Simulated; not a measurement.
# Ga3Se: one candidate structure

Where does Ga3Se go from the start given, Li3N type (P6/mmm, No. 191)?

Method: DFT PBE, scalar-relativistic, plane waves, PAW.

### 1 The structure to begin with

Symmetry: P6/mmm, No. 191, hexagonal system. The conventional cell has a = 4.604 Å, b = 4.604 Å, c = 4.859 Å, α = 90.00°, β = 90.00°, γ = 120.00°. Around Ga (site symmetry 6/mmm) lie 2 Se at 2.43 Å. Ga (site symmetry -6m2) has 3 Ga at 2.66 Å and 3 Se at 2.66 Å as nearest neighbours. Se (site symmetry 6/mmm) has 8 Ga at 2.43 to 2.66 Å as nearest neighbours.

Structure file:

```
Ga Se
1.0
     4.60373    0.00000    0.00000
    -2.30187    3.98695    0.00000
     0.00000    0.00000    4.85876
Ga Se
3 1
Direct
  0.00000 0.00000 0.50000
  0.33333 0.66667 0.00000
  0.66667 0.33333 0.00000
  0.00000 0.00000 0.00000
```

This is candidate A: Li3N type (P6/mmm, No. 191).

### 2 A first look at the start (candidate A)

input.yaml

```yaml
crystal:
  lattice:
    - [4.6037326703, 0.0, 0.0]
    - [-2.3018663352, 3.9869494448, 0.0]
    - [0.0, 0.0, 4.8587620993]
  atoms:
    - { symbol: Ga, position: [0.0, 0.0, 0.5] }
    - { symbol: Ga, position: [0.3333333333, 0.6666666667, 0.0] }
    - { symbol: Ga, position: [0.6666666667, 0.3333333333, 0.0] }
    - { symbol: Se, position: [0.0, 0.0, 0.0] }
basis:
  ecutwfc: 420
kpoints:
  mp_grid: { grid: [6, 6, 4] }
hamiltonian:
  xc: pbe
scf:
  occupations: { method: gaussian, width: 0.1 }
  lower_state_search: "off"
output:
  forces: true
  stress: true
  eigenvalues: true
```

Launch:

```console
$ dft run input.yaml --threads 1 --pin off --max-ram 2560MiB --backend cpu --events-out ev --progress --plain --runs-dir out
```

The program printed, shortened:

```text
[...]
SCF converged after 8 iterations
Free energy (F): -16815.705415 eV
[...]
E sigma→0 (E₀):  -16815.694365 eV
Entropy (-TS):   -0.022100 eV (-5.525 meV/atom)
Fermi energy:    8.403566 eV
[...]
--- Forces (eV/Å), atoms counted from 1 ---
  atom   1  Ga    -0.00000000    -0.00000000     0.00000000
  atom   2  Ga    -0.00000000     0.00000000     0.00000000
  atom   3  Ga     0.00000000    -0.00000000    -0.00000000
  atom   4  Se    -0.00000000     0.00000000     0.00000000
[...]
--- Stress (GPa, compression-positive) ---
       17.136312      -0.000000      -0.000000
       -0.000000      17.136312      -0.000000
       -0.000000      -0.000000      10.547627
  P = ⅓ Tr σ = 14.9401 GPa (149.401 kbar)
--- Band table (eV; the first three rows and the last of 21) ---
[...]
```

Run time: 3.4 s. Hardware: 1 thread of Intel Xeon Platinum 8488C (Sapphire Rapids), shared host; peak memory 0.4 GiB.

The probe gives pressure 14.9 GPa, largest force 0.00 eV/Å, gap on this mesh none (metal). With stress or forces this large, a rough relaxation on a coarse mesh goes ahead of the careful one.

### 3 A loose first relaxation (candidate A)

Edit input.yaml of step 2 so:

```diff
@@ -23 +23,6 @@
   eigenvalues: true
+relax:
+  adjacent_minimum: "off"
+  f_tol: 0.04
+  max_steps: 70
+  cell: { stress_tol: 0.4 }
```

Launch:

```console
$ dft run input.yaml --threads 1 --pin off --max-ram 2560MiB --backend cpu --events-out ev --progress --plain --runs-dir out
```

The program printed:

```text
Warning: RAYON_NUM_THREADS=1 ignored (pool sized by the plan → 1); use --threads N
Engine: dft, x86_64-unknown-linux-gnu
Pseudopotentials: kind: paw
Pseudopotential: Ga, paw, valence charge 13, recommended cutoff 420 eV (normal), Ga.paw
Pseudopotential: Se, paw, valence charge 16, recommended cutoff 420 eV (normal), Se.paw
Functional definition: PBE
  parameter kappa = 0.804
  parameter beta = 0.06672455060314922
  exchange = pbe_x(kappa = kappa, mu = beta*pi^2/3)
  correlation = pbe_c(beta = beta)
Crystal: 4 atoms, lattice volume = 89.182 Å³
Basis set: ecut = 420 eV, 1739 PW (Γ), exchange–correlation on 64×64×72 points (8 copies of the dense FFT grid, shifted against one another)
Bands: 33, of which v1, the nominal top of the filled ones, is band 28 counted from 1 (27 counted from 0)
Symmetry: 24 space group operations
Space group: P6/mmm (ITA 191), of the structure as read, at distance tolerance 4.5e-5 Å
k-points: 21 of 144
Non-local potential: Ga, projectors of the file, l = 0: 2, l = 1: 2, l = 2: 3, l = 3: 1
Non-local potential: Se, projectors of the file, l = 0: 2, l = 1: 2, l = 2: 3, l = 3: 1
PAW form: soft (Blöchl's): semilocal exchange-correlation on the pseudo side does not see the compensation charge
PAW one-centre angular grid: Ga, 590 points (default); XC on 64 Gauss nodes
PAW one-centre angular grid: Se, 590 points (default); XC on 64 Gauss nodes
Initial density: superposition of atomic densities (neutral atoms: chi_scale 0, normalization atom), corrected by the library's trained network
Initial wavefunctions: pseudopotential atomic-orbital guess
Functional: x = pbe(κ = 0.804, μ = 0.2195149727645171), c = pbe(β = 0.06672455060314922)
SCF iter   1: F=—  HF=-16815.719395 eV  |F-HF|=—  |Δ(HF+E_count)|=         —  Δρ=4.88e-3  dr2=4.85e-2  ethr=1.77e-3  ⟨swp⟩=5.7  Hψ=2915  notcnv=0
preconditioner: auto → LDOS  [metal: Δε(μ)=0.070 eV  Ē_g=14.684 eV  σ=0.100 eV  W_gap=0.36  n_scr=20 (ndim 8)  ℏωp=26.4 eV  f_vac=0.025  D(μ)=3.57/eV (n_scr^D=22)  β→1.0]
SCF iter   2: F=—  HF=-16815.705642 eV  |F-HF|=—  |Δ(HF+E_count)|=   1.38e-2  Δρ=1.99e-3  dr2=4.25e-3  ethr=8.82e-5  ⟨swp⟩=2.3  Hψ=1111  notcnv=0  defer=7
SCF iter   3: F=—  HF=-16815.707079 eV  |F-HF|=—  |Δ(HF+E_count)|=   1.44e-3  Δρ=1.84e-3  dr2=2.69e-3  ethr=7.72e-6  ⟨swp⟩=2.0  Hψ=1231  notcnv=0  defer=7
SCF iter   4: F=—  HF=-16815.705626 eV  |F-HF|=—  |Δ(HF+E_count)|=   1.45e-3  Δρ=6.75e-4  dr2=8.31e-4  ethr=4.89e-6  ⟨swp⟩=2.0  Hψ=1148  notcnv=0  defer=7
SCF iter   5: F=—  HF=-16815.705449 eV  |F-HF|=—  |Δ(HF+E_count)|=   1.77e-4  Δρ=2.48e-4  dr2=1.16e-4  ethr=1.51e-6  ⟨swp⟩=2.0  Hψ=1006  notcnv=0  defer=7
SCF iter   6: F=—  HF=-16815.705418 eV  |F-HF|=—  |Δ(HF+E_count)|=   3.03e-5  Δρ=1.26e-4  dr2=2.83e-5  ethr=2.11e-7  ⟨swp⟩=2.0  Hψ=1252  notcnv=0  defer=7
SCF iter   7: F=—  HF=-16815.705414 eV  |F-HF|=—  |Δ(HF+E_count)|=   3.87e-6  Δρ=3.20e-5  dr2=7.01e-7  ethr=5.15e-8  ⟨swp⟩=2.0  Hψ=1255  notcnv=0  defer=7
SCF iter   8: F=-16815.705415 eV  HF=-16815.705415 eV  |F-HF|=2.56e-8  |Δ(HF+E_count)|=   8.67e-7  Δρ=7.94e-6  dr2=3.77e-8  ethr=1.82e-10  ⟨swp⟩=6.3  Hψ=3305  notcnv=0
SCF 1 converged in 8 iterations: F = -16815.705415 eV  dr2 = 3.77e-8
relax step   1: F+E_penalty+E_count = -16815.70541521 eV  Δ(F+E_penalty+E_count) = +0.000e0 eV  max|allowed force component| = 1.457e-16 eV/Å  Δτ_max = 0.0000 Å  P = +14.940 GPa  Ω = 89.182 Å³  (8 SCF iters, dr2 threshold 1.00e-7 eV, accepted)
Crystal: 4 atoms, lattice volume = 100.912 Å³
Basis set: ecut = 420 eV, 1973 PW (Γ), exchange–correlation on 64×64×72 points (8 copies of the dense FFT grid, shifted against one another)
Initial density: handed on by an earlier stage of this run
Initial wavefunctions: those handed on with the density
iter 1 solved again at ethr=1.13e-4 eV; its pass at ethr=3.10e-3 eV (dr2=6.22e-2 eV) is discarded
SCF iter   1: F=—  HF=-16816.554200 eV  |F-HF|=—  |Δ(HF+E_count)|=         —  Δρ=5.95e-3  dr2=6.28e-2  ethr=1.13e-4  ⟨swp⟩=2.0  Hψ=3998  notcnv=0
preconditioner: auto → Resta (q_TF=auto, 2.466 Å⁻¹)  ε∞=4.0  [insulator: Δε(μ)=0.311 eV  Ē_g=14.243 eV  σ=0.100 eV  W_gap=0.92  n_scr=20 (ndim 8)  ℏωp=24.8 eV  f_vac=0.070  D(μ)=0.43/eV (n_scr^D=0)  ε∞_Penn≈4.0]
SCF iter   2: F=—  HF=-16816.539046 eV  |F-HF|=—  |Δ(HF+E_count)|=   1.52e-2  Δρ=2.74e-3  dr2=1.27e-2  ethr=1.13e-4  ⟨swp⟩=2.0  Hψ=883  notcnv=0
SCF iter   3: F=—  HF=-16816.535785 eV  |F-HF|=—  |Δ(HF+E_count)|=   3.26e-3  Δρ=8.33e-4  dr2=8.22e-4  ethr=2.31e-5  ⟨swp⟩=2.0  Hψ=1280  notcnv=0
SCF iter   4: F=—  HF=-16816.535524 eV  |F-HF|=—  |Δ(HF+E_count)|=   2.61e-4  Δρ=3.04e-4  dr2=1.24e-4  ethr=1.49e-6  ⟨swp⟩=2.0  Hψ=1275  notcnv=0
SCF iter   5: F=—  HF=-16816.535508 eV  |F-HF|=—  |Δ(HF+E_count)|=   1.57e-5  Δρ=9.92e-5  dr2=8.33e-6  ethr=2.25e-7  ⟨swp⟩=2.0  Hψ=1165  notcnv=0
SCF iter   6: F=—  HF=-16816.535501 eV  |F-HF|=—  |Δ(HF+E_count)|=   7.16e-6  Δρ=4.22e-5  dr2=1.38e-6  ethr=1.51e-8  ⟨swp⟩=2.0  Hψ=1275  notcnv=0
SCF iter   7: F=-16816.535501 eV  HF=-16816.535501 eV  |F-HF|=2.56e-8  |Δ(HF+E_count)|=   4.50e-7  Δρ=8.19e-6  dr2=1.01e-7  ethr=7.27e-10  ⟨swp⟩=7.1  Hψ=3269  notcnv=0
SCF 2 converged in 7 iterations: F = -16816.535501 eV  dr2 = 1.01e-7
relax step   2: F+E_penalty+E_count = -16816.53550143 eV  Δ(F+E_penalty+E_count) = -8.301e-1 eV  max|allowed force component| = 2.822e-16 eV/Å  Δτ_max = 0.0000 Å  P = +6.966 GPa  Ω = 100.912 Å³  energy of the carried Pulay correction = -2.360e-3 eV  (7 SCF iters, dr2 threshold 4.00e-7 eV, accepted)
Crystal: 4 atoms, lattice volume = 113.411 Å³
Basis set: ecut = 420 eV, 2195 PW (Γ), exchange–correlation on 64×64×72 points (8 copies of the dense FFT grid, shifted against one another)
iter 1 solved again at ethr=7.25e-5 eV; its pass at ethr=3.10e-3 eV (dr2=3.99e-2 eV) is discarded
SCF iter   1: F=—  HF=-16816.873950 eV  |F-HF|=—  |Δ(HF+E_count)|=         —  Δρ=4.11e-3  dr2=3.98e-2  ethr=7.25e-5  ⟨swp⟩=1.6  Hψ=4387  notcnv=0
preconditioner: auto → LDOS  [metal: Δε(μ)=0.053 eV  Ē_g=13.963 eV  σ=0.100 eV  W_gap=0.29  n_scr=20 (ndim 8)  ℏωp=23.4 eV  f_vac=0.095  D(μ)=1.89/eV (n_scr^D=8)  β→1.0]
SCF iter   2: F=—  HF=-16816.863749 eV  |F-HF|=—  |Δ(HF+E_count)|=   1.02e-2  Δρ=1.17e-3  dr2=1.38e-3  ethr=7.24e-5  ⟨swp⟩=2.3  Hψ=1044  notcnv=0
SCF iter   3: F=—  HF=-16816.864088 eV  |F-HF|=—  |Δ(HF+E_count)|=   3.39e-4  Δρ=9.38e-4  dr2=6.47e-4  ethr=2.52e-6  ⟨swp⟩=3.0  Hψ=1332  notcnv=0
SCF iter   4: F=—  HF=-16816.863399 eV  |F-HF|=—  |Δ(HF+E_count)|=   6.90e-4  Δρ=2.22e-4  dr2=5.87e-5  ethr=1.18e-6  ⟨swp⟩=2.5  Hψ=1366  notcnv=0
SCF iter   5: F=—  HF=-16816.863355 eV  |F-HF|=—  |Δ(HF+E_count)|=   4.37e-5  Δρ=5.49e-5  dr2=3.66e-6  ethr=1.07e-7  ⟨swp⟩=2.0  Hψ=1167  notcnv=0
SCF iter   6: F=-16816.863352 eV  HF=-16816.863353 eV  |F-HF|=5.80e-7  |Δ(HF+E_count)|=   2.11e-6  Δρ=1.73e-5  dr2=2.59e-7  ethr=7.27e-10  ⟨swp⟩=7.3  Hψ=3709  notcnv=0
SCF 3 converged in 6 iterations: F = -16816.863352 eV  dr2 = 2.59e-7
relax step   3: F+E_penalty+E_count = -16816.86335218 eV  Δ(F+E_penalty+E_count) = -3.279e-1 eV  max|allowed force component| = 7.401e-17 eV/Å  Δτ_max = 0.0000 Å  P = +1.603 GPa  Ω = 113.411 Å³  energy of the carried Pulay correction = -4.576e-3 eV  (6 SCF iters, dr2 threshold 4.00e-7 eV, accepted)
[... 11 lines left out ...]
relax step   4: F+E_penalty+E_count = -16816.89441714 eV  Δ(F+E_penalty+E_count) = -3.106e-2 eV  max|allowed force component| = 1.365e-16 eV/Å  Δτ_max = 0.0000 Å  P = +0.585 GPa  Ω = 117.758 Å³  energy of the carried Pulay correction = -5.285e-3 eV  (6 SCF iters, dr2 threshold 4.00e-7 eV, accepted)
[... 11 lines left out ...]
relax step   5: F+E_penalty+E_count = -16816.90131365 eV  Δ(F+E_penalty+E_count) = -6.897e-3 eV  max|allowed force component| = 7.401e-17 eV/Å  Δτ_max = 0.0000 Å  P = +0.235 GPa  Ω = 120.093 Å³  energy of the carried Pulay correction = -5.654e-3 eV  (6 SCF iters, dr2 threshold 4.00e-7 eV, accepted)
[... 8 lines left out ...]
relax step   6: F+E_penalty+E_count = -16816.90229535 eV  Δ(F+E_penalty+E_count) = -9.817e-4 eV  max|allowed force component| = 7.170e-17 eV/Å  Δτ_max = 0.0000 Å  P = -0.003 GPa  Ω = 120.902 Å³  energy of the carried Pulay correction = -5.780e-3 eV  (4 SCF iters, dr2 threshold 4.00e-7 eV, accepted)
[... 14 lines left out ...]
relax step   7: F+E_penalty+E_count = -16816.93144443 eV  Δ(F+E_penalty+E_count) = -2.915e-2 eV  max|allowed force component| = 7.401e-17 eV/Å  Δτ_max = 0.0000 Å  P = +0.550 GPa  Ω = 120.902 Å³  stress off target by 6.85e-1 GPa  SCF on the basis re-selected at this cell (its energy is not comparable with the rows above)  (9 SCF iters)
[... 11 lines left out ...]
relax step   8: F+E_penalty+E_count = -16816.93822440 eV  Δ(F+E_penalty+E_count) = -6.780e-3 eV  max|allowed force component| = 1.064e-16 eV/Å  Δτ_max = 0.0000 Å  P = +0.152 GPa  Ω = 123.670 Å³  energy of the carried Pulay correction = -3.719e-4 eV  (5 SCF iters, dr2 threshold 4.00e-7 eV, accepted)
iter 1 solved again at ethr=1.56e-7 eV; its pass at ethr=3.10e-3 eV (dr2=8.57e-5 eV) is discarded
SCF iter   1: F=—  HF=-16816.933708 eV  |F-HF|=—  |Δ(HF+E_count)|=         —  Δρ=3.89e-4  dr2=6.88e-6  ethr=1.56e-7  ⟨swp⟩=2.6  Hψ=4033  notcnv=0
preconditioner: auto → LDOS  [metal: Δε(μ)=0.057 eV  Ē_g=13.822 eV  σ=0.100 eV  W_gap=0.30  n_scr=20 (ndim 8)  ℏωp=22.4 eV  f_vac=0.121  D(μ)=1.31/eV (n_scr^D=8)  β→1.0]
SCF iter   2: F=—  HF=-16816.938551 eV  |F-HF|=—  |Δ(HF+E_count)|=   4.84e-3  Δρ=3.03e-5  dr2=2.15e-6  ethr=1.25e-8  ⟨swp⟩=2.3  Hψ=1288  notcnv=0
SCF iter   3: F=—  HF=-16816.938537 eV  |F-HF|=—  |Δ(HF+E_count)|=   1.39e-5  Δρ=1.73e-5  dr2=4.46e-7  ethr=3.91e-9  ⟨swp⟩=2.0  Hψ=1271  notcnv=0
SCF iter   4: F=—  HF=-16816.938541 eV  |F-HF|=—  |Δ(HF+E_count)|=   3.21e-6  Δρ=1.21e-5  dr2=1.25e-7  ethr=8.11e-10  ⟨swp⟩=2.0  Hψ=1168  notcnv=0
SCF iter   5: F=—  HF=-16816.938541 eV  |F-HF|=—  |Δ(HF+E_count)|=   8.87e-7  Δρ=3.68e-6  dr2=1.55e-8  ethr=2.28e-10  ⟨swp⟩=2.0  Hψ=1166  notcnv=0
SCF iter   6: F=-16816.938542 eV  HF=-16816.938542 eV  |F-HF|=6.76e-9  |Δ(HF+E_count)|=   1.18e-7  Δρ=1.09e-6  dr2=2.24e-9  ethr=4.65e-12  ⟨swp⟩=3.0  Hψ=2763  notcnv=0
SCF 9 converged in 6 iterations: F = -16816.938542 eV  dr2 = 2.24e-9
relax step   9: F+E_penalty+E_count = -16816.93854160 eV  Δ(F+E_penalty+E_count) = -3.172e-4 eV  max|allowed force component| = 1.018e-16 eV/Å  Δτ_max = 0.0000 Å  P = +0.146 GPa  Ω = 123.670 Å³  stress off target by 1.73e-1 GPa  SCF on the basis re-selected at this cell (its energy is not comparable with the rows above)  (6 SCF iters)
basis re-selected at this cell: Δ(F+E_penalty+E_count) = -3.172e-4 eV, ΔP = -0.005 GPa vs the last step (what re-selecting the basis moved, of the pressure what is left beyond the Pulay correction that the steps carried, after the strain that the cell walked since its last selection, with what the two solves' SCF thresholds leave and, on support functions, any second-order correction that the steps lacked; it is no measure of the basis error at this ecutwfc). This SCF's stress stands 1.73e-1 GPa from its target on what of the cell is left free (relax.cell.stress_tol is 4.00e-1 GPa) and its largest allowed force component is 1.02e-16 eV/Å (relax.f_tol is 4.00e-2 eV/Å): within both
SCF converged after 6 iterations
Free energy (F): -16816.938542 eV
Harris-Foulkes:  -16816.938542 eV  (|F-HF|=6.76e-9)
Internal energy: -16816.931996 eV  (E = F + TS)
E sigma→0 (E₀):  -16816.935269 eV
Entropy (-TS):   -0.006545 eV (-1.636 meV/atom)
Fermi energy:    4.979913 eV
--- Per-component energies (eV) ---
  E_band       = -728.294404
  E_kinetic    = 456.367424
  E_local      = -9833.746638  (includes V_loc(G=0)·N_el)
  E_nonlocal   = 666.335642
  E_hartree    = 4618.194956
  E_xc         = -310.174671
  E_vxc        = -268.671374  (∫ρ·V_xc dr)
  E_paw        = -7860.122691  (= ΣΔE_a)
  E_vpaw       = -984.969966  (= ΣTr[D̂ρ^β])
  E_aug_tail   = -0.000887  (compensation charges beyond the density's cutoff)
  E_ewald      = -4553.785133
  E_smearing   = -0.006545  (= −TS)
  E_closure    = -0.000000  (closes the sum)
  Σ components = -16816.938542   (vs F -16816.938542, Δ=0.00e0)
--- Forces (eV/Å), atoms counted from 1 ---
  atom   1  Ga     0.00000000     0.00000000     0.00000000
  atom   2  Ga     0.00000000    -0.00000000     0.00000000
  atom   3  Ga    -0.00000000     0.00000000     0.00000000
  atom   4  Se     0.00000000     0.00000000     0.00000000
  max |Σ_I F_I| component: 3.70e-17 eV/Å
--- Stress (GPa, compression-positive) ---
        0.173493      -0.000000      -0.000000
       -0.000000       0.173493      -0.000000
       -0.000000      -0.000000       0.091321
  P = ⅓ Tr σ = 0.1461 GPa (1.461 kbar)
--- Band table (eV; the first three rows and the last of 21) ---
  k-point 0: bands = ["-43.0873", "-43.0619", "-43.0619", "-42.9989", "-42.9989", "-10.1909", "-10.0053", "-10.0053", "-9.9600", "-9.9600", "-9.9402", "-9.9288", "-9.9288", "-9.9133", "-9.9133", "-9.8882", "-9.8882", "-9.8626", "-9.8626", "-9.8514", "-8.3522", "-1.1545", "0.4203", "0.6994", "1.5477", "1.5477", "2.6233", "4.6359", "4.6359", "6.4310", "8.1579", "8.1579", "9.5194"]
  k-point 1: bands = ["-43.0872", "-43.0619", "-43.0619", "-42.9989", "-42.9989", "-10.1153", "-10.0060", "-10.0060", "-9.9629", "-9.9629", "-9.9473", "-9.9288", "-9.9288", "-9.9127", "-9.9127", "-9.8857", "-9.8857", "-9.8636", "-9.8636", "-9.8509", "-8.3945", "-1.3876", "-1.0141", "1.6563", "1.6563", "2.6815", "3.3543", "4.7071", "4.7071", "5.7459", "7.3037", "7.3037", "8.9208"]
  k-point 2: bands = ["-43.0872", "-43.0619", "-43.0619", "-42.9989", "-42.9989", "-10.0088", "-10.0068", "-10.0068", "-9.9795", "-9.9656", "-9.9656", "-9.9288", "-9.9288", "-9.9121", "-9.9121", "-9.8832", "-9.8832", "-9.8647", "-9.8647", "-9.8504", "-8.4426", "-1.9858", "-1.0222", "1.7763", "1.7763", "2.7432", "4.7831", "4.7831", "5.1540", "6.2062", "6.6929", "6.6929", "8.2566"]
  k-point 20: bands = ["-43.0872", "-43.0619", "-43.0619", "-42.9989", "-42.9989", "-10.0282", "-10.0095", "-10.0048", "-10.0048", "-9.9620", "-9.9620", "-9.9426", "-9.9426", "-9.9218", "-9.8898", "-9.8898", "-9.8574", "-9.8570", "-9.8570", "-9.8171", "-8.2562", "-1.6831", "-1.3855", "-1.3855", "3.9251", "3.9251", "4.1917", "4.1917", "5.0619", "6.2161", "8.4975", "9.0149", "9.0149"]
--- Relaxed structure (7 steps of the walk, 7 accepted, 2 SCFs on fresh bases) ---
  F+E_penalty+E_count = -16816.93854160 eV   max|allowed force component| = 1.018e-16 eV/Å   (the final SCF, on the basis selected at the relaxed cell)
  cell:  # Å, volume = 123.6704 Å³
    - [5.250738577702823, 3.2924359534148743e-11, -2.3814401704939705e-33]
    - [-2.6253692888799245, 4.5472729969051535, 1.878182647008195e-33]
    - [-2.1642847843482757e-33, -8.377876584573968e-34, 5.1795767965422845]
  atoms:
    - { symbol: Ga, position: [-2.14036400900131e-33, 5.112369459712798e-34, 0.5] }
    - { symbol: Ga, position: [0.3333333333333333, 0.6666666666666669, 6.401221661261722e-35] }
    - { symbol: Ga, position: [0.6666666666666667, 0.3333333333333333, 2.2256535463637055e-34] }
    - { symbol: Se, position: [1.863494973036662e-33, 2.0529987592150674e-34, -2.320878331407268e-34] }
```

It took 42 s on 1 thread of Intel Xeon Platinum 8488C (Sapphire Rapids), shared host; peak memory 0.45 GiB.

Step by step:

| step | E - E(step 1) (eV/cell) | largest force component (eV/Å) | pressure (GPa) | volume (Å³) |
| --- | --- | --- | --- | --- |
| 1 | 0.0000 | 0.0000 | 14.94 | 89.18 |
| 2 | -0.8301 | 0.0000 | 6.97 | 100.91 |
| 3 | -1.1579 | 0.0000 | 1.60 | 113.41 |
| 4 | -1.1890 | 0.0000 | 0.58 | 117.76 |
| 5 | -1.1959 | 0.0000 | 0.23 | 120.09 |
| 6 | -1.1969 | 0.0000 | 0.00 | 120.90 |
| 7 | -1.2260 | 0.0000 | 0.55 | 120.90 |
| 8 | -1.2328 | 0.0000 | 0.15 | 123.67 |
| 9 | -1.2331 | 0.0000 | 0.15 | 123.67 |

Step 1 is the start. Steps 7, 9 each repeat the geometry before them on a plane-wave basis chosen anew, so the energy can jump there without any move.

|  | before | after | change |
| --- | --- | --- | --- |
| a (Å) | 4.604 | 5.251 | +14.1 % |
| b (Å) | 4.604 | 5.251 | +14.1 % |
| c (Å) | 4.859 | 5.180 | +6.6 % |
| volume (Å³/atom) | 22.30 | 30.92 | +38.7 % |
| shortest distance (Å) | 2.429 | 2.590 | +6.6 % |
| space group (0.01 Å) | P6/mmm | P6/mmm | same |

Forces and stress were held to the start's 24 operations: a distortion of lower symmetry was not tested.

### 4 The relaxation (candidate A)

input.yaml

```yaml
crystal:
  lattice:
    - [5.2507385777, 0.0, 0.0]
    - [-2.6253692889, 4.5472729969, 0.0]
    - [0.0, 0.0, 5.1795767965]
  atoms:
    - { symbol: Ga, position: [0.0, 0.0, 0.5] }
    - { symbol: Ga, position: [0.3333333333, 0.6666666667, 0.0] }
    - { symbol: Ga, position: [0.6666666667, 0.3333333333, 0.0] }
    - { symbol: Se, position: [0.0, 0.0, 0.0] }
basis:
  ecutwfc: 420
kpoints:
  mp_grid: { grid: [12, 12, 10] }
hamiltonian:
  xc: pbe
scf:
  occupations: { method: gaussian, width: 0.1 }
output:
  forces: true
  stress: true
  eigenvalues: true
relax:
  adjacent_minimum: "off"
  f_tol: 0.01
  max_steps: 80
  cell: { stress_tol: 0.05 }
```

Launch:

```console
$ dft run input.yaml --threads 1 --pin off --max-ram 2560MiB --backend cpu --events-out ev --progress --plain --runs-dir out
```

The program printed, shortened:

```text
Warning: RAYON_NUM_THREADS=1 ignored (pool sized by the plan → 1); use --threads N
[...]
[... 4 set-up lines as earlier in the session ...]
[...]
Crystal: 4 atoms, lattice volume = 123.670 Å³
[...]
  cell:  # Å, volume = 123.8512 Å³
    - [5.294461094407882, 2.910786411698228e-11, 0.0]
    - [-2.647230547229149, 4.585137807091033, 0.0]
    - [0.0, 0.0, 5.101831100975754]
  atoms:
    - { symbol: Ga, position: [-1.39489430466549e-34, -1.6588459986077084e-34, 0.49999999999999994] }
    - { symbol: Ga, position: [0.33333333333333337, 0.6666666666666667, 0.0] }
    - { symbol: Ga, position: [0.6666666666666667, 0.33333333333333337, 0.0] }
    - { symbol: Se, position: [-3.316673507098825e-35, -3.882405528656009e-35, 0.0] }
```

It took 83 s on 1 thread of Intel Xeon Platinum 8488C (Sapphire Rapids), shared host; peak memory 0.66 GiB.

The steps of the relaxation:

| step | energy from step 1 (eV/cell) | largest force component (eV/Å) | pressure (GPa) | volume (Å³) |
| --- | --- | --- | --- | --- |
| 1 | 0.0000 | 0.0000 | -0.07 | 123.67 |
| 2 | -0.0114 | 0.0000 | 0.09 | 123.40 |
| 3 | -0.0118 | 0.0000 | 0.02 | 123.85 |
| 4 | -0.0118 | 0.0000 | 0.02 | 123.85 |

Step 1 is the start. Step 4 repeats the geometry before it on a plane-wave basis chosen anew for that cell, so its energy need not be comparable with the rows above.

|  | before | after | change |
| --- | --- | --- | --- |
| a (Å) | 5.251 | 5.294 | +0.8 % |
| b (Å) | 5.251 | 5.294 | +0.8 % |
| c (Å) | 5.180 | 5.102 | -1.5 % |
| volume (Å³/atom) | 30.92 | 30.96 | +0.1 % |
| shortest distance (Å) | 2.590 | 2.551 | -1.5 % |
| space group (0.01 Å) | P6/mmm | P6/mmm | same |

Forces and stress were held to the start's 24 operations: a distortion of lower symmetry was not tested.

[end of part 1 of 3]
